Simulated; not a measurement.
# Co3Sn2S2: magnetic states, part 2 of 3

The task, for Co3Sn2S2: compare magnetic states; the runs are single point and relaxing cell and atoms.

DFT PBEsol+U, scalar-relativistic, plane waves, PAW.

## 4. Single point: moments +++

Contents of input.yaml:

```yaml
crystal:
  lattice:
    - [2.678695, 1.5465452793, 4.3758]
    - [-2.678695, 1.5465452793, 4.3758]
    - [0.0, -3.0930905587, 4.3758]
  atoms:
    - { symbol: Co, position: [0.0, 0.0, 0.5], spin: 1.5 }
    - { symbol: Co, position: [0.5, 0.0, 0.0], spin: 1.5 }
    - { symbol: Co, position: [0.0, 0.5, 0.0], spin: 1.5 }
    - { symbol: Sn, position: [0.5, 0.5, 0.5] }
    - { symbol: Sn, position: [0.0, 0.0, 0.0] }
    - { symbol: S, position: [0.283, 0.283, 0.283] }
    - { symbol: S, position: [0.717, 0.717, 0.717] }
magnetization:
  spin_polarized: true
scf:
  occupations: { method: gaussian, width: 0.03 }
output:
  forces: true
  stress: true
  populations: true
hamiltonian:
  hubbard: { sites: [{ species: Co, l: d, u_eff: 1.0 }] }
  xc: pbesol
kpoints:
  mp_grid: { grid: [12, 12, 12] }
```

The run is started by

```sh
$ dft run input.yaml --threads 2 --pin off --max-ram 6144MiB --backend cpu --events-out ev --progress --plain --runs-dir out
```

Standard output (excerpt; [...] marks lines left out):

```text
Warning: RAYON_NUM_THREADS=2 ignored (pool sized by the plan → 2); use --threads N
Co: projections on atomic orbitals take those of the free atom [Ne] 3s2 3p6 3d7 4s2, of charge +0.00 (hamiltonian.pseudopotentials.projection_atoms); the dataset's partial waves leave at most 1.4e-6 of an orbital's norm unspanned inside its sphere
[...]
       -0.000000       0.000000      -6.413994
  P = ⅓ Tr σ = -5.5811 GPa (-55.811 kbar)
--- Band table (eV; the first three rows and the last of 378) ---
[...]
Occupation matrices written to <dir>
--- Löwdin populations: 7 sites ---
  site symbol       q [e]    m [muB]
     0     Co     16.6221     0.3742
     1     Co     16.6221     0.3742
     2     Co     16.6221     0.3742
     3     Sn     14.0523    -0.0492
     4     Sn     14.0204    -0.0537
     5      S      6.1620     0.0114
     6      S      6.1620     0.0114
  spilling = 0.008098 (of n_electrons = 91.000000)
```

It took 2.5 min on 2 threads of Arm Neoverse V1, shared host; peak memory 2.2 GiB.

Site by site:

```tsv
atom	moment in the atom's sphere (μB)	Löwdin electrons
Co1	0.38	16.62
Co2	0.38	16.62
Co3	0.38	16.62
Sn4	-0.01	14.05
Sn5	-0.02	14.02
S6	0.00	6.16
S7	0.00	6.16
```

The Löwdin counts miss 0.74 of the 91 electrons, which the atomic orbitals do not span, so they are no charges.

## 5. Single point: moments ++−

Edit input.yaml of step 4 so:

```diff
@@ -6,5 +6,5 @@
   atoms:
-    - { symbol: Co, position: [0.0, 0.0, 0.5], spin: 1.5 }
-    - { symbol: Co, position: [0.5, 0.0, 0.0], spin: 1.5 }
-    - { symbol: Co, position: [0.0, 0.5, 0.0], spin: 1.5 }
+    - { symbol: Co, position: [0.0, 0.0, 0.5], spin: 0.5 }
+    - { symbol: Co, position: [0.5, 0.0, 0.0], spin: 0.5 }
+    - { symbol: Co, position: [0.0, 0.5, 0.0], spin: -0.5 }
     - { symbol: Sn, position: [0.5, 0.5, 0.5] }
@@ -21,2 +21,6 @@
   populations: true
+  write_density: true
+  write_potential: true
+  elf: true
+  volumetric_format: npy
 hamiltonian:
```

The run is started by

```sh
$ dft run input.yaml --threads 2 --pin off --max-ram 6144MiB --backend cpu --events-out ev --progress --plain --runs-dir out
```

Standard output (excerpt; [...] marks lines left out):

```text
[...]
SCF converged after 29 iterations
an eigenvalue changed by more than its tolerance at an iteration that met the thresholds in force, so the SCF went on 1 time: the last check found none over its tolerance
Magnetization: 1.0000 μB (46.0000 up, 45.0000 down)
Absolute magnetization: 1.3755 μB (∫|ρ↑−ρ↓|, with the PAW one-centre terms)
[...]
  P = ⅓ Tr σ = -5.5809 GPa (-55.809 kbar)
--- Band table (eV; the first three rows and the last of 952) ---
[...]
Occupation matrices written to <dir>
--- Löwdin populations: 7 sites ---
  site symbol       q [e]    m [muB]
     0     Co     16.6221     0.3742
     1     Co     16.6221     0.3742
     2     Co     16.6221     0.3742
     3     Sn     14.0523    -0.0492
     4     Sn     14.0205    -0.0537
     5      S      6.1620     0.0114
     6      S      6.1620     0.0114
  spilling = 0.008098 (of n_electrons = 91.000000)
```

Run time: 12 min. Hardware: 2 threads of Arm Neoverse V1, shared host; peak memory 4.8 GiB.

By site:

```tsv
atom	moment in the atom's sphere (μB)	Löwdin electrons
Co1	0.38	16.62
Co2	0.38	16.62
Co3	0.38	16.62
Sn4	-0.01	14.05
Sn5	-0.02	14.02
S6	0.00	6.16
S7	0.00	6.16
```

The Löwdin counts miss 0.74 of the 91 electrons, which the atomic orbitals do not span, so they are no charges.

Axes a, b and c in the maps are those of this run's conventional cell (a, b, c = 5.357, 5.357, 13.127 Å).

Density in a lattice plane of the grid's cell (edges 5.36 and 13.13 Å, at 0.000 of the third edge), which holds Co and Sn and S.

Ten even steps from ' ' (0.08 e/Å³) to '@' (51.75 e/Å³):
```
                    
                    
                    
                    
                    
                    
                    
                    
                    
--      ..@@..      
                    
                    
                    
                    
                    
                    
                    
                    
                    
--                  
```
Columns run along the first of these edges and rows up along the second, over one cell in 10 and 20 even steps from the bottom left corner. Atoms in the plane (fractional): Co at (0.50, 0.50), Sn at (0.00, 0.50), Sn at (0.00, 0.00), S at (0.00, 0.28), S at (0.00, 0.72).

ELF in the same plane.

Values, 12 rows by 6 columns:
```
0.34 0.36 0.20 0.17 0.20 0.36
0.23 0.16 0.17 0.40 0.17 0.16
0.34 0.72 0.21 0.25 0.21 0.72
0.91 0.69 0.08 0.17 0.08 0.69
0.23 0.20 0.20 0.20 0.20 0.20
0.00 0.30 0.19 0.98 0.19 0.30
0.23 0.20 0.20 0.20 0.20 0.20
0.91 0.69 0.08 0.17 0.08 0.69
0.34 0.72 0.21 0.25 0.21 0.72
0.23 0.16 0.17 0.40 0.17 0.16
0.34 0.36 0.20 0.17 0.20 0.36
0.00 0.29 0.08 0.05 0.08 0.29
```
Columns run along the first of these edges and rows up along the second, over one cell in 6 and 12 even steps from the bottom left corner. Atoms in the plane (fractional): Co at (0.50, 0.50), Sn at (0.00, 0.50), Sn at (0.00, 0.00), S at (0.00, 0.28), S at (0.00, 0.72).

Both are smooth fields of the valence electrons: close to the nuclei they are not physical.

Spin density (up less down) in a lattice plane of the grid's cell (edges 5.36 and 13.13 Å, at 0.000 of the third edge), which holds Co and Sn and S.

Values in e/Å³, 12 rows by 6 columns:
```
 0.00  0.00  0.00  0.00  0.00  0.00
 0.00  0.03  0.01 -0.01  0.01  0.03
 0.00  0.00  0.00  0.00  0.00  0.00
-0.01  0.00  0.00  0.00  0.00  0.00
 0.00  0.00  0.00  0.00  0.00  0.00
-0.01  0.00  0.01  1.49  0.01  0.00
 0.00  0.00  0.00  0.00  0.00  0.00
-0.01  0.00  0.00  0.00  0.00  0.00
 0.00  0.00  0.00  0.00  0.00  0.00
 0.00  0.03  0.01 -0.01  0.01  0.03
 0.00  0.00  0.00  0.00  0.00  0.00
-0.01  0.00  0.00  0.00  0.00  0.00
```
Columns run along the first of these edges and rows up along the second, over one cell in 6 and 12 even steps from the bottom left corner. Atoms in the plane (fractional): Co at (0.50, 0.50), Sn at (0.00, 0.50), Sn at (0.00, 0.00), S at (0.00, 0.28), S at (0.00, 0.72).

Maxima of ELF outside the ion cores: 0.92 in the shell around S, 0.9 Å from S; 0.86 beside S, off the lines to its neighbours, 0.8 Å from S; 0.86 on the S–Co line, 0.8 Å from S.

[end of part 2 of 3]
